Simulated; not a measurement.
# MgSe: single points about a listed cell

Aim: see how energy, forces, stress and gap of MgSe answer to random distortions, swapped elements, distortions that keep the symmetry. Nothing is relaxed unless a step says so.

The COD entry's cell or inner coordinates are ideal or old and differ from later refinements, so a difference from it is no clean test against experiment.

Program: an electronic-structure code. Level of theory: DFT PBE, scalar-relativistic, plane waves, PAW. These are calculated values, not measurements.

3 further runs of the same task are left out: 2 that didn't finish, 1 set aside as unsound or not needed.

## (1) The structure to begin with

Symmetry: Fm-3m, No. 225, cubic system. Conventional cell: a = 5.451 Å, b = 5.451 Å, c = 5.451 Å, α = 90.00°, β = 90.00°, γ = 90.00°. Around Mg (site symmetry m-3m) lie 6 Se at 2.73 Å. Se (site symmetry m-3m) is surrounded by 6 Mg at 2.73 Å.

Structure file:

```
CELL_PARAMETERS angstrom
0.00000 2.72550 2.72550
2.72550 0.00000 2.72550
2.72550 2.72550 0.00000
ATOMIC_POSITIONS crystal
Mg 0.00000 0.00000 0.00000
Se 0.50000 0.50000 0.50000
```

The structure comes from the Crystallography Open Database.

## (2) A random distortion, cell strained

What differs from the listed cell: strain xx, yy, zz, yz, xz, xy = +3.7, +4.6, +1.4, +1.6, +2.0, -0.5 %; atoms moved by 0.10 Å root mean square, at most 0.10 Å.

input.yaml

```yaml
crystal:
  lattice:
    - [0.04055544, 2.89480806, 2.806365585]
    - [2.879845065, 0.02954442, 2.817376605]
    - [2.811380505, 2.83735452, 0.09800898]
  atoms:
    - { symbol: Mg, position: [0.0081654742, 0.0154632178, 0.0076958356] }
    - { symbol: Se, position: [0.4918345258, 0.4845367822, 0.4923041644] }
basis:
  ecutwfc: 420
kpoints:
  mp_grid: { grid: [8, 8, 8] }
hamiltonian:
  xc: pbe
scf:
  occupations: { method: gaussian, width: 0.02 }
output:
  forces: true
  stress: true
  eigenvalues: true
```

Launch:

```
$ dft run input.yaml --threads 1 --pin off --max-ram 1331MiB --backend cpu --events-out ev --progress --plain --runs-dir out
```

Log:

```text
Warning: RAYON_NUM_THREADS=1 ignored (pool sized by the plan → 1); use --threads N
Engine: dft, aarch64-unknown-linux-gnu
Pseudopotentials: kind: paw
Pseudopotential: Mg, paw, valence charge 10, recommended cutoff 420 eV (normal), Mg.paw
Pseudopotential: Se, paw, valence charge 16, recommended cutoff 420 eV (normal), Se.paw
Functional definition: PBE
  parameter kappa = 0.804
  parameter beta = 0.06672455060314922
  exchange = pbe_x(kappa = kappa, mu = beta*pi^2/3)
  correlation = pbe_c(beta = beta)
Crystal: 2 atoms, lattice volume = 44.486 Å³
Basis set: ecut = 420 eV, 885 PW (Γ), exchange–correlation on 54×54×54 points (8 copies of the dense FFT grid, shifted against one another)
Bands: 17, of which v1, the nominal top of the filled ones, is band 13 counted from 1 (12 counted from 0)
Symmetry: 1 space group operations
Space group: P1 (ITA 1), of the structure as read, at distance tolerance 3.5e-5 Å
k-points: 260 of 512 (time reversal used)
Non-local potential: Mg, projectors of the file, l = 0: 3, l = 1: 2, l = 2: 1
Non-local potential: Se, projectors of the file, l = 0: 2, l = 1: 2, l = 2: 3, l = 3: 1
PAW form: soft (Blöchl's): semilocal exchange-correlation on the pseudo side does not see the compensation charge
PAW one-centre angular grid: Mg, 110 points (default); XC on 64 Gauss nodes
PAW one-centre angular grid: Se, 590 points (default); XC on 64 Gauss nodes
Initial density: superposition of atomic densities (neutral atoms: chi_scale 0, normalization atom), corrected by the library's trained network
Initial wavefunctions: pseudopotential atomic-orbital guess
Functional: x = pbe(κ = 0.804, μ = 0.2195149727645171), c = pbe(β = 0.06672455060314922)
SCF iter   1: F=—  HF=-7395.284842 eV  |F-HF|=—  |Δ(HF+E_count)|=         —  Δρ=8.34e-4  dr2=3.53e-4  ethr=1.77e-3  ⟨swp⟩=6.0  Hψ=21473  notcnv=0
preconditioner: auto → none  [insulator: Δε(μ)=1.436 eV  Ē_g=10.734 eV  σ=0.020 eV  W_gap=1.00  n_scr=14 (ndim 8)  ℏωp=15.7 eV  f_vac=0.000  D(μ)=0.00/eV (n_scr^D=0)  ε∞_Penn≈3.2]
SCF iter   2: F=—  HF=-7395.284673 eV  |F-HF|=—  |Δ(HF+E_count)|=   1.69e-4  Δρ=5.26e-4  dr2=1.97e-4  ethr=1.36e-6  ⟨swp⟩=2.6  Hψ=10555  notcnv=0
SCF iter   3: F=—  HF=-7395.284651 eV  |F-HF|=—  |Δ(HF+E_count)|=   2.21e-5  Δρ=2.84e-4  dr2=4.66e-5  ethr=7.57e-7  ⟨swp⟩=2.6  Hψ=8011  notcnv=0
SCF iter   4: F=—  HF=-7395.284632 eV  |F-HF|=—  |Δ(HF+E_count)|=   1.90e-5  Δρ=5.88e-5  dr2=8.46e-7  ethr=1.79e-7  ⟨swp⟩=2.0  Hψ=7540  notcnv=0
SCF iter   5: F=—  HF=-7395.284633 eV  |F-HF|=—  |Δ(HF+E_count)|=   1.12e-6  Δρ=1.91e-5  dr2=1.67e-7  ethr=3.25e-9  ⟨swp⟩=2.0  Hψ=5460  notcnv=0
SCF iter   6: F=-7395.284633 eV  HF=-7395.284633 eV  |F-HF|=1.03e-8  |Δ(HF+E_count)|=   2.72e-8  Δρ=4.09e-6  dr2=1.15e-8  ethr=3.85e-10  ⟨swp⟩=5.0  Hψ=19117  notcnv=0
SCF 1 converged in 6 iterations: F = -7395.284633 eV  dr2 = 1.15e-8
SCF converged after 6 iterations
Free energy (F): -7395.284633 eV
Harris-Foulkes:  -7395.284633 eV  (|F-HF|=1.03e-8)
Internal energy: -7395.284633 eV  (E = F + TS)
E sigma→0 (E₀):  -7395.284633 eV
Fermi energy:    7.517966 eV
--- Per-component energies (eV) ---
  E_band       = -728.910267
  E_kinetic    = 195.175248
  E_local      = -3965.979134  (includes V_loc(G=0)·N_el)
  E_nonlocal   = -501.260062
  E_hartree    = 1744.623529
  E_xc         = -133.890069
  E_vxc        = -136.527969  (∫ρ·V_xc dr)
  E_paw        = -2203.888674  (= ΣΔE_a)
  E_vpaw       = 190.438725  (= ΣTr[D̂ρ^β])
  E_aug_tail   = -0.000592  (compensation charges beyond the density's cutoff)
  E_ewald      = -2530.064878
  E_smearing   = -0.000000  (= −TS)
  E_closure    = 0.000000  (closes the sum)
  Σ components = -7395.284633   (vs F -7395.284633, Δ=0.00e0)
--- Forces (eV/Å), atoms counted from 1 ---
  atom   1  Mg    -0.14671249    -0.05856844    -0.28193820
  atom   2  Se     0.14668129     0.05855066     0.28189303
  max |Σ_I F_I| component: 4.52e-5 eV/Å
--- Stress (GPa, compression-positive) ---
       -2.498437       0.309974      -1.592717
        0.309974      -3.619355      -1.203739
       -1.592717      -1.203739      -0.874771
  P = ⅓ Tr σ = -2.3309 GPa (-23.309 kbar)
--- Band table (eV; the first three rows and the last of 260) ---
  k-point 0: bands = ["-68.8745", "-39.5075", "-39.5067", "-39.4998", "-39.4941", "-39.4902", "-35.6324", "-35.6259", "-35.6221", "-5.8711", "6.3744", "6.5820", "6.7888", "8.6016", "13.7470", "13.8648", "14.5408"]
  k-point 1: bands = ["-68.8745", "-39.5075", "-39.5067", "-39.4997", "-39.4940", "-39.4902", "-35.6326", "-35.6259", "-35.6222", "-5.7506", "5.6102", "6.3075", "6.4681", "9.5658", "13.8213", "14.0252", "14.1299"]
  k-point 2: bands = ["-68.8745", "-39.5076", "-39.5067", "-39.4996", "-39.4939", "-39.4902", "-35.6333", "-35.6261", "-35.6225", "-5.4309", "3.9859", "6.1518", "6.2215", "10.2537", "13.2806", "13.4620", "14.0500"]
  k-point 259: bands = ["-68.8745", "-39.5075", "-39.5065", "-39.4997", "-39.4942", "-39.4901", "-35.6336", "-35.6260", "-35.6228", "-5.0240", "2.0922", "6.1106", "6.3123", "10.4747", "12.5748", "13.1424", "14.5890"]
```

Wall time 28 s (1 thread of an Arm CPU, shared host); peak memory 0.5 GiB.

## (3) The same system, input altered

Edit input.yaml of step 2 so:

```diff
@@ -16,5 +16,7 @@
   occupations: { method: gaussian, width: 0.02 }
+  mixing: { algorithm: anderson, beta: 1.5, ndim: 1, preconditioner: none }
+  max_iter: 60
 output:
   forces: true
+  eigenvalues: true
   stress: true
-  eigenvalues: true
```

Launch:

```
$ dft run input.yaml --threads 1 --pin off --max-ram 1331MiB --backend cpu --events-out ev --progress --plain --runs-dir out
```

Log:

```text
Error: invalid value for `scf.mixing.beta`: must be finite and in (0, 1]; got 1.5
```

Wall time 0.02 s (1 thread, shared host); peak memory 0.05 GiB.

## (4) Reading the log

Nothing was computed: the input was turned down at the start. It says: «invalid value for `scf.mixing.beta`: must be finite and in (0, 1]; got 1.5»

In the input, scf.mixing.beta is 1.5. The program checks this value's range before starting, and it fails the check.

The cure: delete scf.mixing.beta (the default then holds).

## (5) Forces of step 2

Sizes of the forces (eV/Å): Mg1 0.32, Se2 0.32.

## (6) A change within the space group

Against the listed cell: strain xx, yy, zz, yz, xz, xy = +1.2, +1.2, +1.2, +0.0, +0.0, +0.0 %.

input.yaml

```yaml
crystal:
  lattice:
    - [0.0, 2.75831502, 2.75831502]
    - [2.75831502, 0.0, 2.75831502]
    - [2.75831502, 2.75831502, 0.0]
  atoms:
    - { symbol: Mg, position: [0.0, 0.0, 0.0] }
    - { symbol: Se, position: [0.5, 0.5, 0.5] }
basis:
  ecutwfc: 420
kpoints:
  mp_grid: { grid: [8, 8, 8] }
hamiltonian:
  xc: pbe
scf:
  occupations: { method: gaussian, width: 0.02 }
output:
  forces: true
  stress: true
  eigenvalues: true
```

Launch:

```
$ dft run input.yaml --threads 1 --pin off --max-ram 1331MiB --backend cpu --events-out ev --progress --plain --runs-dir out
```

Log:

```text
Warning: RAYON_NUM_THREADS=1 ignored (pool sized by the plan → 1); use --threads N
[... 9 set-up lines as earlier in the session ...]
Crystal: 2 atoms, lattice volume = 41.972 Å³
Basis set: ecut = 420 eV, 869 PW (Γ), exchange–correlation on 54×54×54 points (8 copies of the dense FFT grid, shifted against one another)
Bands: 17, of which v1, the nominal top of the filled ones, is band 13 counted from 1 (12 counted from 0)
Symmetry: 48 space group operations
Space group: Fm-3m (ITA 225), of the structure as read, at distance tolerance 3.5e-5 Å
k-points: 29 of 512
[... 8 set-up lines as earlier in the session ...]
SCF iter   1: F=—  HF=-7395.363282 eV  |F-HF|=—  |Δ(HF+E_count)|=         —  Δρ=7.42e-4  dr2=2.85e-4  ethr=1.77e-3  ⟨swp⟩=6.0  Hψ=2384  notcnv=0
preconditioner: auto → none  [insulator: Δε(μ)=1.743 eV  Ē_g=11.060 eV  σ=0.020 eV  W_gap=1.00  n_scr=14 (ndim 8)  ℏωp=16.2 eV  f_vac=0.000  D(μ)=0.00/eV (n_scr^D=0)  ε∞_Penn≈3.1]
SCF iter   2: F=—  HF=-7395.363198 eV  |F-HF|=—  |Δ(HF+E_count)|=   8.31e-5  Δρ=5.25e-4  dr2=1.86e-4  ethr=1.09e-6  ⟨swp⟩=3.2  Hψ=1290  notcnv=0
SCF iter   3: F=—  HF=-7395.363205 eV  |F-HF|=—  |Δ(HF+E_count)|=   6.85e-6  Δρ=3.76e-4  dr2=8.54e-5  ethr=7.15e-7  ⟨swp⟩=2.4  Hψ=901  notcnv=0
SCF iter   4: F=—  HF=-7395.363178 eV  |F-HF|=—  |Δ(HF+E_count)|=   2.77e-5  Δρ=9.70e-5  dr2=4.03e-6  ethr=3.29e-7  ⟨swp⟩=2.6  Hψ=777  notcnv=0
iter 5 did not close the SCF: its close was put off for the readings that it lacked (scf_convergence_deferred on its scf_iter line)
SCF iter   5: F=-7395.363177 eV  HF=-7395.363177 eV  |F-HF|=1.12e-8  |Δ(HF+E_count)|=   7.80e-7  Δρ=1.65e-5  dr2=8.39e-8  ethr=1.55e-8  ⟨swp⟩=2.0  Hψ=597  notcnv=0
SCF iter   6: F=-7395.363177 eV  HF=-7395.363177 eV  |F-HF|=6.32e-9  |Δ(HF+E_count)|=   3.63e-8  Δρ=3.30e-6  dr2=6.62e-9  ethr=3.23e-10  ⟨swp⟩=2.1  Hψ=1737  notcnv=0
SCF 1 converged in 6 iterations: F = -7395.363177 eV  dr2 = 6.62e-9
SCF converged after 6 iterations
Free energy (F): -7395.363177 eV
Harris-Foulkes:  -7395.363177 eV  (|F-HF|=6.32e-9)
Internal energy: -7395.363177 eV  (E = F + TS)
E sigma→0 (E₀):  -7395.363177 eV
Fermi energy:    8.190509 eV
--- Per-component energies (eV) ---
  E_band       = -711.763963
  E_kinetic    = 196.214417
  E_local      = -3873.267393  (includes V_loc(G=0)·N_el)
  E_nonlocal   = -501.414002
  E_hartree    = 1706.516385
  E_xc         = -134.426757
  E_vxc        = -137.249695  (∫ρ·V_xc dr)
  E_paw        = -2203.654726  (= ΣΔE_a)
  E_vpaw       = 190.923914  (= ΣTr[D̂ρ^β])
  E_aug_tail   = -0.000602  (compensation charges beyond the density's cutoff)
  E_ewald      = -2585.330499
  E_smearing   = -0.000000  (= −TS)
  E_closure    = 0.000000  (closes the sum)
  Σ components = -7395.363177   (vs F -7395.363177, Δ=0.00e0)
--- Forces (eV/Å), atoms counted from 1 ---
  atom   1  Mg    -0.00000000     0.00000000     0.00000000
  atom   2  Se     0.00000000    -0.00000000    -0.00000000
  max |Σ_I F_I| component: 2.52e-29 eV/Å
--- Stress (GPa, compression-positive) ---
       -0.271583       0.000000      -0.000000
       -0.000000      -0.271583      -0.000000
        0.000000       0.000000      -0.271583
  P = ⅓ Tr σ = -0.2716 GPa (-2.716 kbar)
--- Band table (eV; the first three rows and the last of 29) ---
  k-point 0: bands = ["-68.0950", "-38.8572", "-38.8572", "-38.8516", "-38.8516", "-38.8516", "-34.8475", "-34.8475", "-34.8475", "-5.4432", "7.3084", "7.3084", "7.3084", "9.6808", "14.7422", "14.7422", "14.7422"]
  k-point 1: bands = ["-68.0950", "-38.8572", "-38.8572", "-38.8515", "-38.8515", "-38.8515", "-34.8479", "-34.8475", "-34.8475", "-5.3182", "6.1161", "7.2150", "7.2150", "10.6576", "14.4015", "14.9472", "14.9472"]
  k-point 2: bands = ["-68.0950", "-38.8573", "-38.8573", "-38.8515", "-38.8514", "-38.8514", "-34.8490", "-34.8476", "-34.8476", "-4.9851", "4.3927", "7.0118", "7.0118", "11.3164", "14.3453", "14.3453", "14.8975"]
  k-point 28: bands = ["-68.0949", "-38.8572", "-38.8572", "-38.8514", "-38.8514", "-38.8510", "-34.8494", "-34.8494", "-34.8484", "-4.0791", "4.1551", "4.1551", "4.8661", "11.7242", "14.1789", "14.8300", "14.8300"]
```

Wall time 2.4 s (1 thread of an Arm CPU, shared host); peak memory 0.32 GiB.

## (7) A distortion that keeps the symmetry

The change: strain xx, yy, zz, yz, xz, xy = +3.2, +3.2, +3.2, +0.0, +0.0, +0.0 %.

Edit input.yaml of step 6 so:

```diff
@@ -2,5 +2,5 @@
   lattice:
-    - [0.0, 2.75831502, 2.75831502]
-    - [2.75831502, 0.0, 2.75831502]
-    - [2.75831502, 2.75831502, 0.0]
+    - [0.0, 2.81151678, 2.81151678]
+    - [2.81151678, 0.0, 2.81151678]
+    - [2.81151678, 2.81151678, 0.0]
   atoms:
@@ -20 +20,2 @@
   eigenvalues: true
+  populations: true
```

Launch:

```
$ dft run input.yaml --threads 1 --pin off --max-ram 1331MiB --backend cpu --events-out ev --progress --plain --runs-dir out
```

Log:

```text
Warning: RAYON_NUM_THREADS=1 ignored (pool sized by the plan → 1); use --threads N
[... 9 set-up lines as earlier in the session ...]
Crystal: 2 atoms, lattice volume = 44.448 Å³
Basis set: ecut = 420 eV, 893 PW (Γ), exchange–correlation on 54×54×54 points (8 copies of the dense FFT grid, shifted against one another)
Bands: 17, of which v1, the nominal top of the filled ones, is band 13 counted from 1 (12 counted from 0)
[... 2 set-up lines as earlier in the session ...]
k-points: 29 of 512
[... 8 set-up lines as earlier in the session ...]
SCF iter   1: F=—  HF=-7395.334636 eV  |F-HF|=—  |Δ(HF+E_count)|=         —  Δρ=8.09e-4  dr2=3.81e-4  ethr=1.77e-3  ⟨swp⟩=6.1  Hψ=2383  notcnv=0
preconditioner: auto → none  [insulator: Δε(μ)=1.640 eV  Ē_g=10.726 eV  σ=0.020 eV  W_gap=1.00  n_scr=14 (ndim 8)  ℏωp=15.8 eV  f_vac=0.000  D(μ)=0.00/eV (n_scr^D=0)  ε∞_Penn≈3.2]
SCF iter   2: F=—  HF=-7395.334447 eV  |F-HF|=—  |Δ(HF+E_count)|=   1.89e-4  Δρ=5.60e-4  dr2=2.37e-4  ethr=1.47e-6  ⟨swp⟩=2.4  Hψ=1228  notcnv=0
SCF iter   3: F=—  HF=-7395.334435 eV  |F-HF|=—  |Δ(HF+E_count)|=   1.25e-5  Δρ=3.78e-4  dr2=9.26e-5  ethr=9.11e-7  ⟨swp⟩=2.1  Hψ=918  notcnv=0
SCF iter   4: F=—  HF=-7395.334398 eV  |F-HF|=—  |Δ(HF+E_count)|=   3.62e-5  Δρ=7.30e-5  dr2=1.65e-6  ethr=3.56e-7  ⟨swp⟩=2.0  Hψ=830  notcnv=0
iter 5 did not close the SCF: its close was put off for the readings that it lacked (scf_convergence_deferred on its scf_iter line)
SCF iter   5: F=-7395.334399 eV  HF=-7395.334399 eV  |F-HF|=2.26e-8  |Δ(HF+E_count)|=   6.00e-7  Δρ=1.62e-5  dr2=7.77e-8  ethr=6.33e-9  ⟨swp⟩=2.0  Hψ=590  notcnv=0
SCF iter   6: F=-7395.334399 eV  HF=-7395.334399 eV  |F-HF|=4.42e-9  |Δ(HF+E_count)|=   6.05e-8  Δρ=2.70e-6  dr2=4.35e-9  ethr=2.99e-10  ⟨swp⟩=2.1  Hψ=1760  notcnv=0
SCF 1 converged in 6 iterations: F = -7395.334399 eV  dr2 = 4.35e-9
SCF converged after 6 iterations
Free energy (F): -7395.334399 eV
Harris-Foulkes:  -7395.334399 eV  (|F-HF|=4.42e-9)
Internal energy: -7395.334399 eV  (E = F + TS)
E sigma→0 (E₀):  -7395.334399 eV
Fermi energy:    7.447474 eV
--- Per-component energies (eV) ---
  E_band       = -728.956209
  E_kinetic    = 194.916094
  E_local      = -3953.189910  (includes V_loc(G=0)·N_el)
  E_nonlocal   = -501.246575
  E_hartree    = 1738.372135
  E_xc         = -133.772645
  E_vxc        = -136.375417  (∫ρ·V_xc dr)
  E_paw        = -2204.004092  (= ΣΔE_a)
  E_vpaw       = 190.198752  (= ΣTr[D̂ρ^β])
  E_aug_tail   = -0.000591  (compensation charges beyond the density's cutoff)
  E_ewald      = -2536.408816
  E_smearing   = -0.000000  (= −TS)
  E_closure    = 0.000000  (closes the sum)
  Σ components = -7395.334399   (vs F -7395.334399, Δ=0.00e0)
--- Forces (eV/Å), atoms counted from 1 ---
  atom   1  Mg    -0.00000000     0.00000000    -0.00000000
  atom   2  Se    -0.00000000    -0.00000000    -0.00000000
  max |Σ_I F_I| component: 1.43e-30 eV/Å
--- Stress (GPa, compression-positive) ---
       -3.300107      -0.000000       0.000000
       -0.000000      -3.300107      -0.000000
       -0.000000      -0.000000      -3.300107
  P = ⅓ Tr σ = -3.3001 GPa (-33.001 kbar)
--- Band table (eV; the first three rows and the last of 29) ---
  k-point 0: bands = ["-68.8986", "-39.5021", "-39.5021", "-39.4974", "-39.4974", "-39.4974", "-35.6510", "-35.6510", "-35.6510", "-5.8498", "6.6145", "6.6145", "6.6145", "8.6369", "14.0543", "14.0543", "14.0543"]
  k-point 1: bands = ["-68.8986", "-39.5021", "-39.5021", "-39.4973", "-39.4973", "-39.4973", "-35.6513", "-35.6510", "-35.6510", "-5.7377", "5.4564", "6.5320", "6.5320", "9.6295", "13.6763", "14.2231", "14.2231"]
  k-point 2: bands = ["-68.8986", "-39.5022", "-39.5022", "-39.4973", "-39.4972", "-39.4972", "-35.6520", "-35.6510", "-35.6510", "-5.4414", "3.8421", "6.3514", "6.3514", "10.4138", "13.5576", "13.5576", "13.9197"]
  k-point 28: bands = ["-68.8985", "-39.5021", "-39.5021", "-39.4972", "-39.4972", "-39.4969", "-35.6523", "-35.6523", "-35.6517", "-4.6530", "3.6990", "3.6990", "4.3289", "10.8074", "13.2773", "14.0381", "14.0381"]
--- Löwdin populations: 2 sites ---
  site symbol       q [e]
     0     Mg      8.5848
     1     Se     17.2636
  spilling = 0.005831 (of n_electrons = 26.000000)
```

Wall time 3.1 s (1 thread of an Arm CPU, shared host); peak memory 0.32 GiB.

Site by site:

| atom | Löwdin electrons |
| --- | --- |
| Mg1 | 8.58 |
| Se2 | 17.26 |

The Löwdin counts miss 0.15 of the 26 electrons, which the atomic orbitals do not span, so they are no charges.

[end of part 1 of 2]
